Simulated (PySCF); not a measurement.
# O3Si3: levels of theory

The task, for O3Si3: compare levels of theory; the runs are relaxation and vibrations and intensities.

Program: PySCF 2.14.0. Level of theory: relaxation, pbe, def2-tzvp, and further levels as typed in the inputs. These are calculated values, not measurements.

**1. The system as given**

Bond lengths: Si1–O2 1.714 Å, O2–Si3 1.708 Å, Si3–O4 1.747 Å, O4–Si5 1.717 Å, Si1–O6 1.689 Å, Si5–O6 1.735 Å. Angles: Si1–O2–Si3 116.2°, O2–Si1–O6 124.8°, O2–Si3–O4 123.6°, Si3–O4–Si5 115.5°, O4–Si5–O6 123.7°, Si1–O6–Si5 116.2°.

Structure file:

```xyz
6

Si    1.6750   -0.0054    0.0203
O     0.8771    1.5117    0.0224
Si   -0.8302    1.4672    0.0169
O    -1.7572   -0.0121   -0.0383
Si   -0.8390   -1.4629   -0.0039
O     0.8955   -1.5031    0.0030
```

**2. Relaxation: O3Si3, charge +1**

run.py reads:

```python
from pyscf import gto, dft
from pyscf.geomopt.geometric_solver import optimize
mol = gto.M(atom="mol.xyz", basis="def2-tzvp", charge=1, spin=1, verbose=4)
mf = dft.UKS(mol, xc="pbe").density_fit().run(conv_tol=1e-9)
for i in range(6):  # look for a lower solution of the same spin
    mo, _, ok, _ = mf.stability(return_status=True)
    if ok: break
    mf.kernel(mf.make_rdm1(mo, mf.mo_occ))
print(f"converged SCF energy = {mf.e_tot:.10f}, stable: {ok}")
mf = mf.newton()  # steadier than the usual iterations for open shells
m = optimize(mf, maxsteps=60)
print("optimised structure (A):")
for k in range(m.natm): print(m.atom_symbol(k), *(f"{x:.8f}" for x in m.atom_coords(unit="A")[k]))
```

Run with:

```console
> python run.py
```

Log:

```text
hr
   3 Si    -1.189353121154   1.543146165653  -0.045890931000 AA   -2.247551664378   2.916123623258  -0.086721291191 Bohr
   4 O     -1.831408077133  -0.083507366621   0.216611679291 AA   -3.460859688097  -0.157806052297   0.409336749242 Bohr
   5 Si    -1.046892638448  -1.506569032497   0.026474527889 AA   -1.978340368490  -2.847002859170   0.050029606988 Bohr
   6 O      0.539191449661  -1.500756674284   0.025876146272 AA    1.018924168567  -2.836019094009   0.048898829613 Bohr

******** <class 'pyscf.scf.hf.SecondOrderDFUKS_Scanner'> ********
method = SecondOrderDFUKS_Scanner
initial guess = minao
damping factor = 0
level_shift factor = 0
DIIS = <class 'pyscf.scf.diis.CDIIS'>
diis_start_cycle = 1
diis_space = 8
diis_damp = 0
SCF conv_tol = 1e-09
SCF conv_tol_grad = None
SCF max_cycles = 50
direct_scf = False
number electrons alpha = 33  beta = 32
XC library pyscf.dft.libxc version 7.0.0
    S. Lehtola, C. Steigemann, M. J.T. Oliveira, and M. A.L. Marques.,  SoftwareX 7, 1–5 (2018)
XC functionals = pbe
    J. P. Perdew, K. Burke, and M. Ernzerhof.,  Phys. Rev. Lett. 77, 3865 (1996)
    J. P. Perdew, K. Burke, and M. Ernzerhof.,  Phys. Rev. Lett. 78, 1396 (1997)
    J. P. Perdew, K. Burke, and M. Ernzerhof.,  Phys. Rev. Lett. 77, 3865 (1996)
    J. P. Perdew, K. Burke, and M. Ernzerhof.,  Phys. Rev. Lett. 78, 1396 (1997)
radial grids:
    Treutler-Ahlrichs [JCP 102, 346 (1995); DOI:10.1063/1.469408] (M4) radial grids

becke partition: Becke, JCP 88, 2547 (1988); DOI:10.1063/1.454033
pruning grids: <function nwchem_prune at 0x712f5c581bc0>
grids dens level: 3
symmetrized grids: False
atomic radii adjust function: <function treutler_atomic_radii_adjust at 0x712f5c5828e0>
small_rho_cutoff = 0
******** <class 'pyscf.df.df_jk.DFUKS'> Newton solver flags ********
SCF tol = 1e-09
conv_tol_grad = None
max. SCF cycles = 50
direct_scf = False
max_cycle_inner = 12
max_stepsize = 0.05
ah_start_tol = 1e+09
ah_level_shift = 0
ah_conv_tol = 1e-12
ah_lindep = 1e-14
ah_start_cycle = 1
ah_max_cycle = 40
ah_grad_trust_region = 2.5
kf_interval = 4
kf_trust_region = 5
canonicalization = True
Set conv_tol_grad to 3.16228e-05
tot grids = 99792
[... the frontier-level lines of each cycle are left out ...]
Initial guess E= -1093.45429353994  |g|= 0.249457
macro= 0  E= -1093.4833071055  delta_E= -0.0290136  |g|= 0.0484454  3 KF 21 JK
macro= 1  E= -1093.48773009411  delta_E= -0.00442299  |g|= 0.0025559  4 KF 13 JK
macro= 2  E= -1093.48773436117  delta_E= -4.26707e-06  |g|= 2.02085e-05  3 KF 11 JK
macro= 3  E= -1093.48773436117  delta_E= -1.59162e-12  |g|= 8.21742e-06  1 KF 2 JK
Canonicalize SCF orbitals
macro X = 4  E=-1093.48773436117  |g|= 8.21742e-06  total 12 KF 52 JK
converged SCF energy = -1093.48773436117  <S^2> = 0.75350051  2S+1 = 2.0034974

******** <class 'pyscf.grad.rhf.Gradients_Scanner'> for <class 'pyscf.scf.hf.SecondOrderDFUKS_Scanner'> ********
unit = Eh/Bohr
grid_response = False
--------------- SecondOrderDFUKS_Scanner gradients ---------------
         x                y                z
0 Si     0.0037311631     0.0180173455     0.0003591253
1 O     0.0032479650    -0.0267734675     0.0028273919
2 Si    -0.0044661622     0.0140046165    -0.0062791651
3 O     0.0002288270     0.0018857014     0.0073801353
4 Si     0.0217994546    -0.0032705087    -0.0047698700
5 O    -0.0245044326    -0.0039652764     0.0005255170
----------------------------------------------
cycle 11: E = -1093.48773436  dE = 0.00575641  norm(grad) = 0.0501273

Geometry optimization cycle 12
Cartesian coordinates (Angstrom)
 Atom        New coordinates             dX        dY        dZ
  Si   1.773081  -0.028510   0.068576    0.122848  0.024967 -0.046250
   O   0.562441   1.130737   0.066712    0.157652  0.130893 -0.033345
  Si  -1.046495   1.533540  -0.021493    0.142858 -0.009606  0.024398
   O  -1.737741  -0.048044   0.107282    0.093667  0.035463 -0.109330
  Si  -0.963815  -1.509353   0.008962    0.083078 -0.002784 -0.017512
   O   0.636649  -1.402007   0.019600    0.097457  0.098750 -0.006276
New geometry
   1 Si     1.773081246906  -0.028509961790   0.068575621504 AA    3.350637953255  -0.053876019605   0.129589143465 Bohr
   2 O      0.562440629214   1.130737161444   0.066711662559 AA    1.062858750543   2.136783553998   0.126066771551 Bohr
   3 Si    -1.046495142357   1.533540449785  -0.021493043653 AA   -1.977589209742   2.897971451036  -0.040615966087 Bohr
   4 O     -1.737740789105  -0.048044205813   0.107281942706 AA   -3.283854166894  -0.090790390859   0.202733489825 Bohr
   5 Si    -0.963815004411  -1.509353425433   0.008962358679 AA   -1.821346393083  -2.852264599242   0.016936403333 Bohr
   6 O      0.636648723825  -1.402006806169   0.019600382416 AA    1.203091725583  -2.649408888436   0.037039354703 Bohr

******** <class 'pyscf.scf.hf.SecondOrderDFUKS_Scanner'> ********
method = SecondOrderDFUKS_Scanner
initial guess = minao
damping factor = 0
level_shift factor = 0
DIIS = <class 'pyscf.scf.diis.CDIIS'>
diis_start_cycle = 1
diis_space = 8
diis_damp = 0
SCF conv_tol = 1e-09
SCF conv_tol_grad = None
SCF max_cycles = 50
direct_scf = False
number electrons alpha = 33  beta = 32
XC library pyscf.dft.libxc version 7.0.0
    S. Lehtola, C. Steigemann, M. J.T. Oliveira, and M. A.L. Marques.,  SoftwareX 7, 1–5 (2018)
XC functionals = pbe
    J. P. Perdew, K. Burke, and M. Ernzerhof.,  Phys. Rev. Lett. 77, 3865 (1996)
    J. P. Perdew, K. Burke, and M. Ernzerhof.,  Phys. Rev. Lett. 78, 1396 (1997)
    J. P. Perdew, K. Burke, and M. Ernzerhof.,  Phys. Rev. Lett. 77, 3865 (1996)
    J. P. Perdew, K. Burke, and M. Ernzerhof.,  Phys. Rev. Lett. 78, 1396 (1997)
radial grids:
    Treutler-Ahlrichs [JCP 102, 346 (1995); DOI:10.1063/1.469408] (M4) radial grids

becke partition: Becke, JCP 88, 2547 (1988); DOI:10.1063/1.454033
pruning grids: <function nwchem_prune at 0x712f5c581bc0>
grids dens level: 3
symmetrized grids: False
atomic radii adjust function: <function treutler_atomic_radii_adjust at 0x712f5c5828e0>
small_rho_cutoff = 0
******** <class 'pyscf.df.df_jk.DFUKS'> Newton solver flags ********
SCF tol = 1e-09
conv_tol_grad = None
max. SCF cycles = 50
direct_scf = False
max_cycle_inner = 12
max_stepsize = 0.05
ah_start_tol = 1e+09
ah_level_shift = 0
ah_conv_tol = 1e-12
ah_lindep = 1e-14
ah_start_cycle = 1
ah_max_cycle = 40
ah_grad_trust_region = 2.5
kf_interval = 4
kf_trust_region = 5
canonicalization = True
Set conv_tol_grad to 3.16228e-05
tot grids = 99792
Initial guess E= -1093.49152348923  |g|= 0.0485211
macro= 0  E= -1093.49293390718  delta_E= -0.00141042  |g|= 3.78386e-05  4 KF 18 JK
macro= 1  E= -1093.49293390718  delta_E= 9.09495e-13  |g|= 5.53774e-06  1 KF 2 JK
Canonicalize SCF orbitals
macro X = 2  E=-1093.49293390718  |g|= 5.53774e-06  total 6 KF 23 JK
converged SCF energy = -1093.49293390718  <S^2> = 0.75349073  2S+1 = 2.0034877

******** <class 'pyscf.grad.rhf.Gradients_Scanner'> for <class 'pyscf.scf.hf.SecondOrderDFUKS_Scanner'> ********
unit = Eh/Bohr
grid_response = False
--------------- SecondOrderDFUKS_Scanner gradients ---------------
         x                y                z
0 Si     0.0081509124     0.0040980653    -0.0000440909
1 O    -0.0025882428    -0.0064905616     0.0012576531
2 Si    -0.0020564380     0.0015294100    -0.0027156680
3 O    -0.0029725671     0.0092121784     0.0039708709
4 Si     0.0107530324    -0.0080989230    -0.0030202207
5 O    -0.0113708132    -0.0001950678     0.0006506411
----------------------------------------------
cycle 12: E = -1093.49293391  dE = -0.00519955  norm(grad) = 0.024024

Geometry optimization cycle 13
Cartesian coordinates (Angstrom)
 Atom        New coordinates             dX        dY        dZ
  Si   1.830244  -0.015249   0.049634    0.057163  0.013261 -0.018942
   O   0.638507   1.195491   0.047045    0.076066  0.064754 -0.019666
  Si  -0.973101   1.526747  -0.008635    0.073394 -0.006794  0.012858
   O  -1.684373  -0.029224   0.053827    0.053367  0.018820 -0.053455
  Si  -0.921450  -1.509903  -0.000962    0.042365 -0.000549 -0.009925
[... 829 lines left out ...]
SCF tol = 1e-09
conv_tol_grad = None
max. SCF cycles = 50
direct_scf = False
max_cycle_inner = 12
max_stepsize = 0.05
ah_start_tol = 1e+09
ah_level_shift = 0
ah_conv_tol = 1e-12
ah_lindep = 1e-14
ah_start_cycle = 1
ah_max_cycle = 40
ah_grad_trust_region = 2.5
kf_interval = 4
kf_trust_region = 5
canonicalization = True
Set conv_tol_grad to 3.16228e-05
tot grids = 99792
Initial guess E= -1093.49445981436  |g|= 0.00106437
macro= 0  E= -1093.49446049394  delta_E= -6.7958e-07  |g|= 0.000138108  2 KF 9 JK
macro= 1  E= -1093.49446049394  delta_E= -1.36424e-12  |g|= 8.83357e-06  1 KF 2 JK
Canonicalize SCF orbitals
macro X = 2  E=-1093.49446049394  |g|= 8.83357e-06  total 4 KF 14 JK
converged SCF energy = -1093.49446049394  <S^2> = 0.75333503  2S+1 = 2.0033323

******** <class 'pyscf.grad.rhf.Gradients_Scanner'> for <class 'pyscf.scf.hf.SecondOrderDFUKS_Scanner'> ********
unit = Eh/Bohr
grid_response = False
--------------- SecondOrderDFUKS_Scanner gradients ---------------
         x                y                z
0 Si     0.0002271311     0.0000098584     0.0000139324
1 O    -0.0001051031    -0.0001004317    -0.0000302847
2 Si     0.0001778131     0.0004467405     0.0000115707
3 O    -0.0003347844    -0.0000736380     0.0000175355
4 Si     0.0000828154    -0.0002434408    -0.0000210047
5 O     0.0000048530     0.0001634421     0.0000192361
----------------------------------------------
cycle 22: E = -1093.49446049  dE = -3.00257e-06  norm(grad) = 0.000718846

Geometry optimization cycle 23
Cartesian coordinates (Angstrom)
 Atom        New coordinates             dX        dY        dZ
  Si   1.771390  -0.050429   0.030896   -0.003282 -0.004964  0.000896
   O   0.621065   1.157986   0.024696   -0.002170 -0.005358  0.000047
  Si  -1.002650   1.543478   0.017925   -0.003163 -0.006752 -0.001687
   O  -1.664199  -0.078011   0.012361    0.000325 -0.006527  0.001564
  Si  -0.920515  -1.523864   0.007912   -0.000840 -0.006325 -0.000967
   O   0.703037  -1.438469   0.018094   -0.000943 -0.006909 -0.001297
New geometry
   1 Si     1.771389802697  -0.050429004678   0.030896366883 AA    3.347441586945  -0.095297007575   0.058385671652 Bohr
   2 O      0.621065157918   1.157986067608   0.024696223360 AA    1.173643053975   2.188276523842   0.046669098462 Bohr
   3 Si    -1.002650391121   1.543478175872   0.017924587553 AA   -1.894734637908   2.916751031641   0.033872561372 Bohr
   4 O     -1.664198515774  -0.078011319816   0.012361289523 AA   -3.144879411720  -0.147420029069   0.023359451744 Bohr
   5 Si    -0.920515266389  -1.523864321946   0.007911793946 AA   -1.739521746956  -2.879686219474   0.014951123713 Bohr
   6 O      0.703036880364  -1.438468952852   0.018093831907 AA    1.328547159357  -2.718312359581   0.034192386849 Bohr

******** <class 'pyscf.scf.hf.SecondOrderDFUKS_Scanner'> ********
method = SecondOrderDFUKS_Scanner
initial guess = minao
damping factor = 0
level_shift factor = 0
DIIS = <class 'pyscf.scf.diis.CDIIS'>
diis_start_cycle = 1
diis_space = 8
diis_damp = 0
SCF conv_tol = 1e-09
SCF conv_tol_grad = None
SCF max_cycles = 50
direct_scf = False
number electrons alpha = 33  beta = 32
XC library pyscf.dft.libxc version 7.0.0
    S. Lehtola, C. Steigemann, M. J.T. Oliveira, and M. A.L. Marques.,  SoftwareX 7, 1–5 (2018)
XC functionals = pbe
    J. P. Perdew, K. Burke, and M. Ernzerhof.,  Phys. Rev. Lett. 77, 3865 (1996)
    J. P. Perdew, K. Burke, and M. Ernzerhof.,  Phys. Rev. Lett. 78, 1396 (1997)
    J. P. Perdew, K. Burke, and M. Ernzerhof.,  Phys. Rev. Lett. 77, 3865 (1996)
    J. P. Perdew, K. Burke, and M. Ernzerhof.,  Phys. Rev. Lett. 78, 1396 (1997)
radial grids:
    Treutler-Ahlrichs [JCP 102, 346 (1995); DOI:10.1063/1.469408] (M4) radial grids

becke partition: Becke, JCP 88, 2547 (1988); DOI:10.1063/1.454033
pruning grids: <function nwchem_prune at 0x712f5c581bc0>
grids dens level: 3
symmetrized grids: False
atomic radii adjust function: <function treutler_atomic_radii_adjust at 0x712f5c5828e0>
small_rho_cutoff = 0
******** <class 'pyscf.df.df_jk.DFUKS'> Newton solver flags ********
SCF tol = 1e-09
conv_tol_grad = None
max. SCF cycles = 50
direct_scf = False
max_cycle_inner = 12
max_stepsize = 0.05
ah_start_tol = 1e+09
ah_level_shift = 0
ah_conv_tol = 1e-12
ah_lindep = 1e-14
ah_start_cycle = 1
ah_max_cycle = 40
ah_grad_trust_region = 2.5
kf_interval = 4
kf_trust_region = 5
canonicalization = True
Set conv_tol_grad to 3.16228e-05
tot grids = 99792
Initial guess E= -1093.49446035637  |g|= 0.00125367
macro= 0  E= -1093.49446147786  delta_E= -1.12149e-06  |g|= 1.2936e-05  3 KF 11 JK
macro= 1  E= -1093.49446147786  delta_E= -2.27374e-12  |g|= 5.40354e-06  1 KF 2 JK
Canonicalize SCF orbitals
macro X = 2  E=-1093.49446147786  |g|= 5.40354e-06  total 5 KF 16 JK
converged SCF energy = -1093.49446147786  <S^2> = 0.75333371  2S+1 = 2.0033309

******** <class 'pyscf.grad.rhf.Gradients_Scanner'> for <class 'pyscf.scf.hf.SecondOrderDFUKS_Scanner'> ********
unit = Eh/Bohr
grid_response = False
--------------- SecondOrderDFUKS_Scanner gradients ---------------
         x                y                z
0 Si    -0.0000431817     0.0001788784     0.0000230860
1 O     0.0000480257    -0.0001562391    -0.0000160316
2 Si     0.0000282348    -0.0000071033    -0.0000386431
3 O     0.0000806213    -0.0000130286     0.0000884498
4 Si     0.0000909657     0.0001763469    -0.0000591026
5 O    -0.0001508740     0.0000261396     0.0000181353
----------------------------------------------
cycle 23: E = -1093.49446148  dE = -9.83916e-07  norm(grad) = 0.000380584

Geometry optimization cycle 24
Cartesian coordinates (Angstrom)
 Atom        New coordinates             dX        dY        dZ
  Si   1.768552  -0.055934   0.030568   -0.002838 -0.005505 -0.000329
   O   0.618770   1.152426   0.024931   -0.002295 -0.005560  0.000235
  Si  -1.005782   1.536395   0.017357   -0.003132 -0.007083 -0.000567
   O  -1.664748  -0.085283   0.012038   -0.000549 -0.007271 -0.000323
  Si  -0.921501  -1.531028   0.007595   -0.000985 -0.007164 -0.000317
   O   0.702152  -1.445517   0.017200   -0.000885 -0.007048 -0.000894
New geometry
   1 Si     1.768551946643  -0.055933739678   0.030567751037 AA    3.342078816222  -0.105699449115   0.057764677705 Bohr
   2 O      0.618770238294   1.152425968738   0.024930782612 AA    1.169306284407   2.177769459751   0.047112351208 Bohr
   3 Si    -1.005782026305   1.536394877110   0.017357145429 AA   -1.900652570727   2.903365536922   0.032800251165 Bohr
   4 O     -1.664747609478  -0.085282702686   0.012038370827 AA   -3.145917048438  -0.161160951239   0.022749223849 Bohr
   5 Si    -0.921500574942  -1.531028351783   0.007595064632 AA   -1.741383710269  -2.893224273814   0.014352592053 Bohr
   6 O      0.702151548714  -1.445517177459   0.017200239556 AA    1.326874125008  -2.731631573752   0.032503742037 Bohr

******** <class 'pyscf.scf.hf.SecondOrderDFUKS_Scanner'> ********
method = SecondOrderDFUKS_Scanner
initial guess = minao
damping factor = 0
level_shift factor = 0
DIIS = <class 'pyscf.scf.diis.CDIIS'>
diis_start_cycle = 1
diis_space = 8
diis_damp = 0
SCF conv_tol = 1e-09
SCF conv_tol_grad = None
SCF max_cycles = 50
direct_scf = False
number electrons alpha = 33  beta = 32
XC library pyscf.dft.libxc version 7.0.0
    S. Lehtola, C. Steigemann, M. J.T. Oliveira, and M. A.L. Marques.,  SoftwareX 7, 1–5 (2018)
XC functionals = pbe
    J. P. Perdew, K. Burke, and M. Ernzerhof.,  Phys. Rev. Lett. 77, 3865 (1996)
    J. P. Perdew, K. Burke, and M. Ernzerhof.,  Phys. Rev. Lett. 78, 1396 (1997)
    J. P. Perdew, K. Burke, and M. Ernzerhof.,  Phys. Rev. Lett. 77, 3865 (1996)
    J. P. Perdew, K. Burke, and M. Ernzerhof.,  Phys. Rev. Lett. 78, 1396 (1997)
radial grids:
    Treutler-Ahlrichs [JCP 102, 346 (1995); DOI:10.1063/1.469408] (M4) radial grids

becke partition: Becke, JCP 88, 2547 (1988); DOI:10.1063/1.454033
pruning grids: <function nwchem_prune at 0x712f5c581bc0>
grids dens level: 3
symmetrized grids: False
atomic radii adjust function: <function treutler_atomic_radii_adjust at 0x712f5c5828e0>
small_rho_cutoff = 0
******** <class 'pyscf.df.df_jk.DFUKS'> Newton solver flags ********
SCF tol = 1e-09
conv_tol_grad = None
max. SCF cycles = 50
direct_scf = False
max_cycle_inner = 12
max_stepsize = 0.05
ah_start_tol = 1e+09
ah_level_shift = 0
ah_conv_tol = 1e-12
ah_lindep = 1e-14
ah_start_cycle = 1
ah_max_cycle = 40
ah_grad_trust_region = 2.5
kf_interval = 4
kf_trust_region = 5
canonicalization = True
Set conv_tol_grad to 3.16228e-05
tot grids = 99792
Initial guess E= -1093.49446063351  |g|= 0.000681967
macro= 0  E= -1093.49446099885  delta_E= -3.65338e-07  |g|= 4.17983e-05  2 KF 8 JK
macro= 1  E= -1093.49446099885  delta_E= 3.63798e-12  |g|= 1.21406e-05  1 KF 2 JK
Canonicalize SCF orbitals
macro X = 2  E=-1093.49446099885  |g|= 1.21406e-05  total 4 KF 13 JK
converged SCF energy = -1093.49446099885  <S^2> = 0.75333368  2S+1 = 2.0033309

******** <class 'pyscf.grad.rhf.Gradients_Scanner'> for <class 'pyscf.scf.hf.SecondOrderDFUKS_Scanner'> ********
unit = Eh/Bohr
grid_response = False
--------------- SecondOrderDFUKS_Scanner gradients ---------------
         x                y                z
0 Si    -0.0001492868     0.0002149014     0.0000254456
1 O     0.0001262207    -0.0000868458    -0.0000094039
2 Si    -0.0000868546    -0.0002352974    -0.0000447382
3 O     0.0002758770     0.0000678584     0.0000890612
4 Si     0.0000506716     0.0003336026    -0.0000511498
5 O    -0.0001624248    -0.0000867578     0.0000087085
----------------------------------------------
cycle 24: E = -1093.494461  dE = 4.79011e-07  norm(grad) = 0.000629836
optimised structure (A):
Si 1.76855195 -0.05593374 0.03056775
O 0.61877024 1.15242597 0.02493078
Si -1.00578203 1.53639488 0.01735715
O -1.66474761 -0.08528270 0.01203837
Si -0.92150057 -1.53102835 0.00759506
O 0.70215155 -1.44551718 0.01720024
```

It took 38 min on 2 threads of Intel Xeon Platinum 8488C (Sapphire Rapids), shared host.

(Continued in part 2 of 4.)
